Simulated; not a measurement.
# MoPd (P-6m2): further runs

Runs on MoPd. Level: r2SCAN. Tasks: single point, equation of state.

All numbers are computed with an electronic-structure code; they aren't measurements. Logs are shortened: lines on timing, memory, paths and dates and some standing lists are left out, and cuts for length are marked.

### Step 1. Starting point

Symmetry: P-6m2, No. 187, hexagonal system. Conventional cell: a = 2.794 Å, b = 2.794 Å, c = 4.566 Å, α = 90.00°, β = 90.00°, γ = 120.00°. Pd (site symmetry -6m2) is surrounded by 6 Pd at 2.79 Å and 6 Mo at 2.80 Å. Around Mo (site symmetry -6m2) lie 6 Mo at 2.79 Å and 6 Pd at 2.80 Å.

The cell comes from a database or a generator and needn't be the stable form of this composition.

### Step 2. Single point, r2SCAN, 14.51 Å³/atom (volume scaled by 0.94)

File input.yaml:

```yaml
crystal:
  lattice:
    - [2.7368617858, 0.0, 0.0]
    - [-1.3684308929, 2.3701918332, 0.0]
    - [0.0, 0.0, 4.4731535988]
  atoms:
    - { symbol: Pd, position: [0.3333333333, 0.6666666667, 0.0] }
    - { symbol: Mo, position: [0.6666666667, 0.3333333333, 0.5] }
hamiltonian:
  xc: r2scan
  pseudopotentials: { kind: paw }
kpoints:
  mp_grid: { grid: [11, 11, 6] }
scf:
  occupations: { method: fermi_dirac, width: 0.05 }
output:
  forces: true
  stress: true
  eigenvalues: true
```

Potentials or basis: built-in PAW.

The run is started by

```sh
> dft run input.yaml --threads 2 --pin off --max-ram 5632MiB --backend cpu --events-out ev --progress --plain --runs-dir out
```

Standard output:

```text
Warning: RAYON_NUM_THREADS=2 ignored (pool sized by the plan → 2); use --threads N
Engine: dft, x86_64-unknown-linux-gnu
Pseudopotentials: kind: paw
Pseudopotential: Pd, paw, valence charge 18, recommended cutoff 500 eV (meta_gga), Pd.paw
Pseudopotential: Mo, paw, valence charge 14, recommended cutoff 500 eV (meta_gga), Mo.paw
Functional definition: r2SCAN
  parameter k0 = 0.174
  parameter k1 = 0.065
  parameter a1 = 4.9479
  exchange = r2scan_x(k0 = k0, k1 = k1, a1 = a1)
  correlation = r2scan_c
Crystal: 2 atoms, lattice volume = 29.017 Å³
Basis set: ecut = 500 eV, 713 PW (Γ), exchange–correlation on 80×80×144 points (64 copies of the dense FFT grid, shifted against one another)
Bands: 20, of which v1, the nominal top of the filled ones, is band 16 counted from 1 (15 counted from 0)
Symmetry: 12 space group operations
Space group: P-6m2 (ITA 187), of the structure as read, at distance tolerance 3.1e-5 Å
k-points: 64 of 726 (time reversal used)
Non-local potential: Pd, projectors of the file, l = 0: 2, l = 1: 2, l = 2: 2, l = 3: 1
Non-local potential: Mo, projectors of the file, l = 0: 3, l = 1: 2, l = 2: 2, l = 3: 1
PAW form: soft (Blöchl's): semilocal exchange-correlation on the pseudo side does not see the compensation charge
PAW frozen core: Pd, regenerated for the run's functional (the file was generated under x = pbe(κ = 0.804, μ = 0.2195149727645171), c = pbe(β = 0.06672455060314922))
PAW frozen core: Mo, regenerated for the run's functional (the file was generated under x = pbe(κ = 0.804, μ = 0.2195149727645171), c = pbe(β = 0.06672455060314922))
PAW one-centre angular grid: Pd, 590 points (default); XC on 160 Gauss nodes
PAW one-centre angular grid: Mo, 590 points (default); XC on 160 Gauss nodes
Initial density: superposition of atomic densities (neutral atoms: chi_scale 0, normalization atom), corrected by the library's trained network
Initial wavefunctions: pseudopotential atomic-orbital guess
Functional: x = r2scan, c = r2scan; τ floored in thin density (d = 2e-4 eV/Å³)
SCF iter   1: F=—  HF=-11953.166144 eV  |F-HF|=—  |Δ(HF+E_count)|=         —  Δρ=2.26e-2  dr2=2.65e-1  dr2_τ=3.51e-2  ethr=1.77e-3  ⟨swp⟩=5.7  Hψ=5700  notcnv=0
preconditioner: auto → none  [metal: Δε(μ)=0.027 eV  Ē_g=6.670 eV  σ=0.050 eV  W_gap=0.14  n_scr=8 (ndim 8)  ℏωp=27.6 eV  f_vac=0.000  D(μ)=1.22/eV (n_scr^D=8)  sad-step TF]
SCF iter   2: F=—  HF=-11953.159885 eV  |F-HF|=—  |Δ(HF+E_count)|=   6.26e-3  Δρ=1.04e-2  dr2=1.41e-2  dr2_τ=8.21e-3  ethr=8.29e-4  ⟨swp⟩=2.0  Hψ=2013  notcnv=0
SCF iter   3: F=—  HF=-11953.159055 eV  |F-HF|=—  |Δ(HF+E_count)|=   8.29e-4  Δρ=3.82e-3  dr2=1.43e-3  dr2_τ=2.59e-4  ethr=4.41e-5  ⟨swp⟩=2.0  Hψ=2421  notcnv=0
SCF iter   4: F=—  HF=-11953.159646 eV  |F-HF|=—  |Δ(HF+E_count)|=   5.90e-4  Δρ=1.71e-3  dr2=5.87e-4  dr2_τ=5.92e-5  ethr=4.47e-6  ⟨swp⟩=2.1  Hψ=1812  notcnv=0
SCF iter   5: F=—  HF=-11953.159797 eV  |F-HF|=—  |Δ(HF+E_count)|=   1.52e-4  Δρ=4.32e-4  dr2=1.50e-5  dr2_τ=2.35e-6  ethr=1.83e-6  ⟨swp⟩=2.4  Hψ=1871  notcnv=0
SCF iter   6: F=—  HF=-11953.159824 eV  |F-HF|=—  |Δ(HF+E_count)|=   2.64e-5  Δρ=9.95e-5  dr2=2.29e-6  dr2_τ=1.26e-7  ethr=4.70e-8  ⟨swp⟩=2.0  Hψ=1809  notcnv=0
SCF iter   7: F=—  HF=-11953.159825 eV  |F-HF|=—  |Δ(HF+E_count)|=   1.18e-6  Δρ=2.36e-5  dr2=1.03e-7  dr2_τ=5.22e-9  ethr=7.16e-9  ⟨swp⟩=2.1  Hψ=1795  notcnv=0
SCF iter   8: F=-11953.159825 eV  HF=-11953.159825 eV  |F-HF|=4.49e-9  |Δ(HF+E_count)|=   5.27e-8  Δρ=3.48e-6  dr2=7.13e-9  dr2_τ=2.25e-10  ethr=3.13e-10  ⟨swp⟩=4.5  Hψ=4670  notcnv=0
SCF 1 converged in 8 iterations: F = -11953.159825 eV  dr2 = 7.13e-9
SCF converged after 8 iterations
Free energy (F): -11953.159825 eV
Harris-Foulkes:  -11953.159825 eV  (|F-HF|=4.49e-9)
Internal energy: -11953.150219 eV  (E = F + TS)
E sigma→0 (E₀):  -11953.155022 eV
Entropy (-TS):   -0.009605 eV (-4.803 meV/atom)
Fermi energy:    21.860236 eV
--- Per-component energies (eV) ---
  E_band       = -189.170465
  E_kinetic    = 957.481665
  E_local      = -2540.361996  (includes V_loc(G=0)·N_el)
  E_nonlocal   = 358.930612
  E_hartree    = 991.454286
  E_xc         = -340.153811
  E_vxc        = -491.323251  (∫ρ·V_xc dr)
  E_paw        = -6988.642276  (= ΣΔE_a)
  E_vpaw       = -491.310575  (= ΣTr[D̂ρ^β])
  E_aug_tail   = 0.000125  (compensation charges beyond the density's cutoff)
  E_vtau       = 34.504881  (kinetic-family band-sum trace: ∫τ·v_τ [+ j·A + Jᵃ·Aᵃ] dr)
  E_ewald      = -4391.185534
  E_core_change = -0.673290  (= ΣΔE_core)
  E_smearing   = -0.009605  (= −TS)
  E_closure    = 0.000000  (closes the sum)
  Σ components = -11953.159825   (vs F -11953.159825, Δ=0.00e0)
--- Forces (eV/Å), atoms counted from 1 ---
  atom   1  Pd     0.00000000    -0.00000000     0.00000000
  atom   2  Mo     0.00000000    -0.00000000     0.00000000
  max |Σ_I F_I| component: 4.16e-17 eV/Å
--- Stress (GPa, compression-positive) ---
        8.629408      -0.000000       0.000000
        0.000000       8.629408       0.000000
        0.000000       0.000000       9.814924
  P = ⅓ Tr σ = 9.0246 GPa (90.246 kbar)
--- Band table (eV; the first three rows and the last of 64) ---
  k-point 0: bands = ["-65.6738", "-41.2034", "-30.7405", "-30.2835", "-30.2835", "-14.6309", "-13.7127", "-13.7127", "13.7823", "15.5856", "18.2314", "18.2314", "19.0581", "19.3471", "19.3471", "21.1597", "21.1597", "22.6255", "24.4241", "24.4241"]
  k-point 1: bands = ["-65.6738", "-41.2041", "-30.7376", "-30.2835", "-30.2835", "-14.6400", "-13.7129", "-13.7129", "14.0767", "15.6680", "18.1965", "18.1965", "18.8883", "19.2894", "19.2894", "21.2989", "21.2989", "21.8189", "24.4285", "24.4285"]
  k-point 2: bands = ["-65.6738", "-41.2055", "-30.7318", "-30.2835", "-30.2835", "-14.6582", "-13.7132", "-13.7132", "14.8345", "15.8651", "18.1423", "18.1423", "18.3930", "19.1617", "19.1617", "20.4049", "21.6001", "21.6001", "24.4073", "24.4073"]
  k-point 63: bands = ["-65.6272", "-40.9365", "-30.6824", "-30.5633", "-30.4948", "-14.8355", "-14.5622", "-14.3954", "16.6058", "16.8047", "17.3719", "17.4523", "18.2924", "19.8964", "20.6907", "21.4768", "22.2129", "24.2083", "28.2440", "31.0461"]
```

Run time: 7.9 s. Hardware: 2 threads of Intel Xeon at 2.50GHz (Skylake/Cascade Lake), shared host; peak memory 0.43 GiB.

What came out:

| Property | Result |
| --- | --- |
| Free energy | -11953.1598 eV |
| Pressure | 9.0 GPa |
| Band gap on the k mesh | none (metal or under the smearing width) |

Caveat: the PAW data sets come from PBE, with cores solved anew for the run's functional, which leaves a small shift of forces and pressure.

### Step 3. Single point, r2SCAN, 14.82 Å³/atom (volume scaled by 0.96)

input.yaml, as its differences from that of step 2:

```diff
@@ -2,5 +2,5 @@
   lattice:
-    - [2.7368617858, 0.0, 0.0]
-    - [-1.3684308929, 2.3701918332, 0.0]
-    - [0.0, 0.0, 4.4731535988]
+    - [2.7561360954, 0.0, 0.0]
+    - [-1.3780680477, 2.3868838749, 0.0]
+    - [0.0, 0.0, 4.5046557184]
   atoms:
@@ -19 +19,5 @@
   eigenvalues: true
+  write_density: true
+  write_potential: true
+  elf: true
+  volumetric_format: npy
```

Potentials or basis: built-in PAW.

The run is started by

```sh
> dft run input.yaml --threads 2 --pin off --max-ram 5632MiB --backend cpu --events-out ev --progress --plain --runs-dir out
```

Run time: 10 s. Hardware: 2 threads of Intel Xeon at 2.50GHz (Skylake/Cascade Lake), shared host; peak memory 0.46 GiB.

It converged, with:

```yaml
Free_energy: -11953.1834 eV
Pressure: 3.3 GPa
Band_gap_on_the_k_mesh: none (metal or under the smearing width)
```

Caveat: the PAW data sets come from PBE, with cores solved anew for the run's functional, which leaves a small shift of forces and pressure.

### Step 4. Single point, r2SCAN, 15.13 Å³/atom (volume scaled by 0.98)

input.yaml, as its differences from that of step 3:

```diff
@@ -2,5 +2,5 @@
   lattice:
-    - [2.7561360954, 0.0, 0.0]
-    - [-1.3780680477, 2.3868838749, 0.0]
-    - [0.0, 0.0, 4.5046557184]
+    - [2.7751445312, 0.0, 0.0]
+    - [-1.3875722656, 2.4033456632, 0.0]
+    - [0.0, 0.0, 4.5357232913]
   atoms:
@@ -19,5 +19 @@
   eigenvalues: true
-  write_density: true
-  write_potential: true
-  elf: true
-  volumetric_format: npy
```

The run is started by

```sh
> dft run input.yaml --threads 2 --pin off --max-ram 5632MiB --backend cpu --events-out ev --progress --plain --runs-dir out
```

It took 8.2 s on 2 threads of Intel Xeon at 2.50GHz (Skylake/Cascade Lake), shared host; peak memory 0.47 GiB.

The run converged. Its results:

| Quantity | Value |
| --- | --- |
| Free energy | -11953.1862 eV |
| Pressure | -1.8 GPa |
| Band gap on the k mesh | none (metal or under the smearing width) |

Caveat: the PAW data sets come from PBE, with cores solved anew for the run's functional, which leaves a small shift of forces and pressure.

### Step 5. Single point, r2SCAN, 15.43 Å³/atom

input.yaml, as its differences from that of step 4:

```diff
@@ -2,5 +2,5 @@
   lattice:
-    - [2.7751445312, 0.0, 0.0]
-    - [-1.3875722656, 2.4033456632, 0.0]
-    - [0.0, 0.0, 4.5357232913]
+    - [2.7938960766, 0.0, 0.0]
+    - [-1.3969480383, 2.4195849779, 0.0]
+    - [0.0, 0.0, 4.566371]
   atoms:
```

The run is started by

```sh
> dft run input.yaml --threads 2 --pin off --max-ram 5632MiB --backend cpu --events-out ev --progress --plain --runs-dir out
```

It took 8.2 s on 2 threads of Intel Xeon at 2.50GHz (Skylake/Cascade Lake), shared host; peak memory 0.46 GiB.

The run converged. Its results:

| Quantity | Value |
| --- | --- |
| Free energy | -11953.1705 eV |
| Pressure | -6.3 GPa |
| Band gap on the k mesh | none (metal or under the smearing width) |

Caveat: the PAW data sets come from PBE, with cores solved anew for the run's functional, which leaves a small shift of forces and pressure.

### Step 6. Single point, r2SCAN, 15.74 Å³/atom (volume scaled by 1.02)

input.yaml, as its differences from that of step 5:

```diff
@@ -2,5 +2,5 @@
   lattice:
-    - [2.7938960766, 0.0, 0.0]
-    - [-1.3969480383, 2.4195849779, 0.0]
-    - [0.0, 0.0, 4.566371]
+    - [2.8123992389, 0.0, 0.0]
+    - [-1.4061996194, 2.4356091865, 0.0]
+    - [0.0, 0.0, 4.5966127489]
   atoms:
```

Potentials or basis: built-in PAW.

The run is started by

```sh
> dft run input.yaml --threads 2 --pin off --max-ram 5632MiB --backend cpu --events-out ev --progress --plain --runs-dir out
```

Run time: 7.5 s. Hardware: 2 threads of Intel Xeon at 2.50GHz (Skylake/Cascade Lake), shared host; peak memory 0.47 GiB.

The run converged. Its results:

```yaml
Free_energy: -11953.1385 eV
Pressure: -10.3 GPa
Band_gap_on_the_k_mesh: none (metal or under the smearing width)
```

Caveat: the PAW data sets come from PBE, with cores solved anew for the run's functional, which leaves a small shift of forces and pressure.

### Step 7. Single point, r2SCAN, 16.05 Å³/atom (volume scaled by 1.04)

input.yaml, as its differences from that of step 6:

```diff
@@ -2,5 +2,5 @@
   lattice:
-    - [2.8123992389, 0.0, 0.0]
-    - [-1.4061996194, 2.4356091865, 0.0]
-    - [0.0, 0.0, 4.5966127489]
+    - [2.8306620833, 0.0, 0.0]
+    - [-1.4153310417, 2.4514252737, 0.0]
+    - [0.0, 0.0, 4.62646172]
   atoms:
@@ -19 +19,5 @@
   eigenvalues: true
+  write_density: true
+  write_potential: true
+  elf: true
+  volumetric_format: npy
```

The run is started by

```sh
> dft run input.yaml --threads 2 --pin off --max-ram 5632MiB --backend cpu --events-out ev --progress --plain --runs-dir out
```

It took 11 s on 2 threads of Intel Xeon at 2.50GHz (Skylake/Cascade Lake), shared host; peak memory 0.47 GiB.

It converged, with:

| Item | Value |
| --- | --- |
| Free energy | -11953.0919 eV |
| Pressure | -13.8 GPa |
| Band gap on the k mesh | none (metal or under the smearing width) |

Caveat: the PAW data sets come from PBE, with cores solved anew for the run's functional, which leaves a small shift of forces and pressure.

### Step 8. Single point, r2SCAN, 16.36 Å³/atom (volume scaled by 1.06)

input.yaml, as its differences from that of step 7:

```diff
@@ -2,5 +2,5 @@
   lattice:
-    - [2.8306620833, 0.0, 0.0]
-    - [-1.4153310417, 2.4514252737, 0.0]
-    - [0.0, 0.0, 4.62646172]
+    - [2.8486922642, 0.0, 0.0]
+    - [-1.4243461321, 2.4670398684, 0.0]
+    - [0.0, 0.0, 4.6559304235]
   atoms:
```

The run is started by

```sh
> dft run input.yaml --threads 2 --pin off --max-ram 5632MiB --backend cpu --events-out ev --progress --plain --runs-dir out
```

Wall time 11 s (2 threads of Intel Xeon at 2.50GHz (Skylake/Cascade Lake), shared host); peak memory 0.48 GiB.

The run converged. Its results:

```yaml
Free_energy: -11953.0325 eV
Pressure: -17.0 GPa
Band_gap_on_the_k_mesh: none (metal or under the smearing width)
```

Caveat: the PAW data sets come from PBE, with cores solved anew for the run's functional, which leaves a small shift of forces and pressure.

### Step 9. Equation of state, r2SCAN

Potentials or basis: built-in PAW.

This step only gathers the single runs of the series.

What came out:

* Equilibrium volume: 15.01 Å³/atom
* Bulk modulus at fixed shape and positions: 243 GPa
* Pressure derivative of the bulk modulus: 4.8

Energy against volume, from the lowest point:
```tsv
volume (Å³/atom)	energy (meV/atom)
14.508	13.17
14.817	1.40
15.126	0.00
15.434	7.84
15.743	23.83
16.052	47.11
16.361	76.82
```

Caveat: the cell was scaled at fixed shape and fractional positions, which overstates the stiffness of a crystal with free parameters, most of all of layers and chains; the PAW data sets were made with another functional, which shifts forces and pressure a little.
